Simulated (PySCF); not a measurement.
# Br2 (SMILES BrBr) at B3LYP/6-31G(d) (spherical functions)

What is the vertical ionisation energy of Br2 at B3LYP/6-31G* (spherical functions)? Input form: a Python script.

The results are computed with PySCF 2.14.0.

3 further runs of the same task are left out: 3 set aside as unsound or not needed.

**1. Starting point**

The species is Br2 (2 atoms), meant as a singlet with charge 0. SMILES: `BrBr`. The shape is that of a PBE0-D4/def2-TZVP optimisation.

Bond lengths: Br1–Br2 2.281 Å.

**2. The energy at B3LYP/6-31G(d) (spherical functions)**

mol.xyz reads:

```xyz
2
Br2
Br     0.972980    -0.325390     0.498520
Br    -0.972980     0.325390    -0.498520
```

input.py reads:

```python
# BrBr
from pyscf import gto, dft

mol = gto.M(
    atom='mol.xyz',
    verbose=3,
    charge=0,
    basis='6-31g*',
    max_memory=1860,
)

mf = dft.RKS(mol, xc='b3lyp')
mf.conv_tol = 1e-10
mf.grids.level = 5
mf.kernel()
if not mf.converged:
    mf = mf.newton().run(mf.mo_coeff, mf.mo_occ)

e_final = mf.e_tot
print(f'total energy: {e_final:.8f} hartree')
```

Command:

```bash
$ OMP_NUM_THREADS=1 python input.py
```

The log of the run:

```text
converged SCF energy = -5147.73660341551
total energy: -5147.73660342 hartree
```

Wall time 4.8 s (1 thread of Arm Neoverse V2, shared host); peak memory 0.31 GiB.

**3. The doublet cation at the same level**

calc.py reads:

```python
from pyscf import gto, dft

mol = gto.M(
    atom='Br 0.972980 -0.325390 0.498520; Br -0.972980 0.325390 -0.498520',
    charge=1,
    spin=1,
    basis='6-31g*',
    max_memory=1860,
    verbose=4,
)

myscf = dft.UKS(mol, xc='b3lyp')
myscf.grids.level = 5
myscf.conv_tol = 1e-10
myscf.kernel()
if not myscf.converged:
    myscf = myscf.newton().run(myscf.mo_coeff, myscf.mo_occ)

e_tot = myscf.e_tot
print('Final energy', e_tot)
```

Command:

```bash
$ OMP_NUM_THREADS=1 python calc.py
```

The log of the run:

```text
PySCF version 2.14.0

[INPUT] num. atoms = 2
[INPUT] num. electrons = 69
[INPUT] charge = 1
[INPUT] spin (= nelec alpha-beta = 2S) = 1
[INPUT] symmetry False subgroup None
[INPUT] Mole.unit = angstrom
[INPUT] Symbol           X                Y                Z      unit          X                Y                Z       unit  Magmom
[INPUT]  1 Br     0.972980000000  -0.325390000000   0.498520000000 AA    1.838665724679  -0.614897983672   0.942066267618 Bohr   0.0
[INPUT]  2 Br    -0.972980000000   0.325390000000  -0.498520000000 AA   -1.838665724679   0.614897983672  -0.942066267618 Bohr   0.0

nuclear repulsion = 284.153756979729
number of shells = 24
number of NR pGTOs = 190
number of NR cGTOs = 64
basis = 6-31g*
ecp = {}

******** <class 'pyscf.dft.uks.UKS'> ********
method = UKS
initial guess = minao
damping factor = 0
level_shift factor = 0
DIIS = <class 'pyscf.scf.diis.CDIIS'>
diis_start_cycle = 1
diis_space = 8
diis_damp = 0
SCF conv_tol = 1e-10
SCF conv_tol_grad = None
SCF max_cycles = 50
direct_scf = True
direct_scf_tol = 1e-13
number electrons alpha = 35  beta = 34
XC library pyscf.dft.libxc version 7.0.0
    S. Lehtola, C. Steigemann, M. J.T. Oliveira, and M. A.L. Marques.,  SoftwareX 7, 1–5 (2018)
XC functionals = b3lyp
    P. J. Stephens, F. J. Devlin, C. F. Chabalowski, and M. J. Frisch.,  J. Phys. Chem. 98, 11623 (1994)
radial grids:
    Treutler-Ahlrichs [JCP 102, 346 (1995); DOI:10.1063/1.469408] (M4) radial grids

becke partition: Becke, JCP 88, 2547 (1988); DOI:10.1063/1.454033
pruning grids: <function nwchem_prune>
grids dens level: 5
symmetrized grids: False
atomic radii adjust function: <function treutler_atomic_radii_adjust>
small_rho_cutoff = 0
Set gradient conv threshold to 1e-05
tot grids = 89472
init E= -5145.76775281772
[... the frontier-level lines of each cycle are left out ...]



cycle= 1 E= -5147.3173922995  delta_E= -1.55  |g|= 0.252  |ddm|= 1.46
cycle= 2 E= -5147.33205380766  delta_E= -0.0147  |g|= 0.228  |ddm|= 0.657
cycle= 3 E= -5147.34776957661  delta_E= -0.0157  |g|= 0.0138  |ddm|= 0.227
cycle= 4 E= -5147.34790316135  delta_E= -0.000134  |g|= 0.00431  |ddm|= 0.0361
cycle= 5 E= -5147.34790970383  delta_E= -6.54e-06  |g|= 0.00158  |ddm|= 0.00539
cycle= 6 E= -5147.34791123399  delta_E= -1.53e-06  |g|= 6.58e-05  |ddm|= 0.00208
cycle= 7 E= -5147.34791123783  delta_E= -3.84e-09  |g|= 4.36e-06  |ddm|= 0.000172
cycle= 8 E= -5147.34791123786  delta_E= -3.18e-11  |g|= 7.03e-07  |ddm|= 1.32e-05
Extra cycle  E= -5147.34791123786  delta_E= 7.28e-12  |g|= 1.97e-07  |ddm|= 1.75e-06
converged SCF energy = -5147.34791123786  <S^2> = 0.75186917  2S+1 = 2.0018683
Final energy -5147.347911237855
```

Wall time 7.8 s (1 thread of Arm Neoverse V2, shared host); peak memory 0.32 GiB.

**4. Results**

Level: B3LYP/6-31G* (spherical functions).

| quantity | value |
| --- | --- |
| singlet Br2: total energy | -5147.73660 Eh |
| singlet Br2: dipole moment | 0.00 D |
| singlet Br2: HOMO energy | -7.81 eV |
| singlet Br2: LUMO energy | -3.83 eV |
| singlet Br2: HOMO–LUMO gap | 3.98 eV |
| doublet cation: total energy | -5147.34791 Eh |
| doublet cation: HOMO energy (highest over α and β) | -14.93 eV |
| doublet cation: LUMO energy (lowest over α and β) | -13.36 eV |
| doublet cation: ⟨S²⟩ | 0.752 |
| vertical ionisation energy (to the doublet cation) | 10.577 eV |

What this shows: Removing an electron at fixed nuclei costs 10.58 eV (1021 kJ/mol). The negative HOMO energy of the first species, 7.81 eV, lies 2.77 eV below that difference.
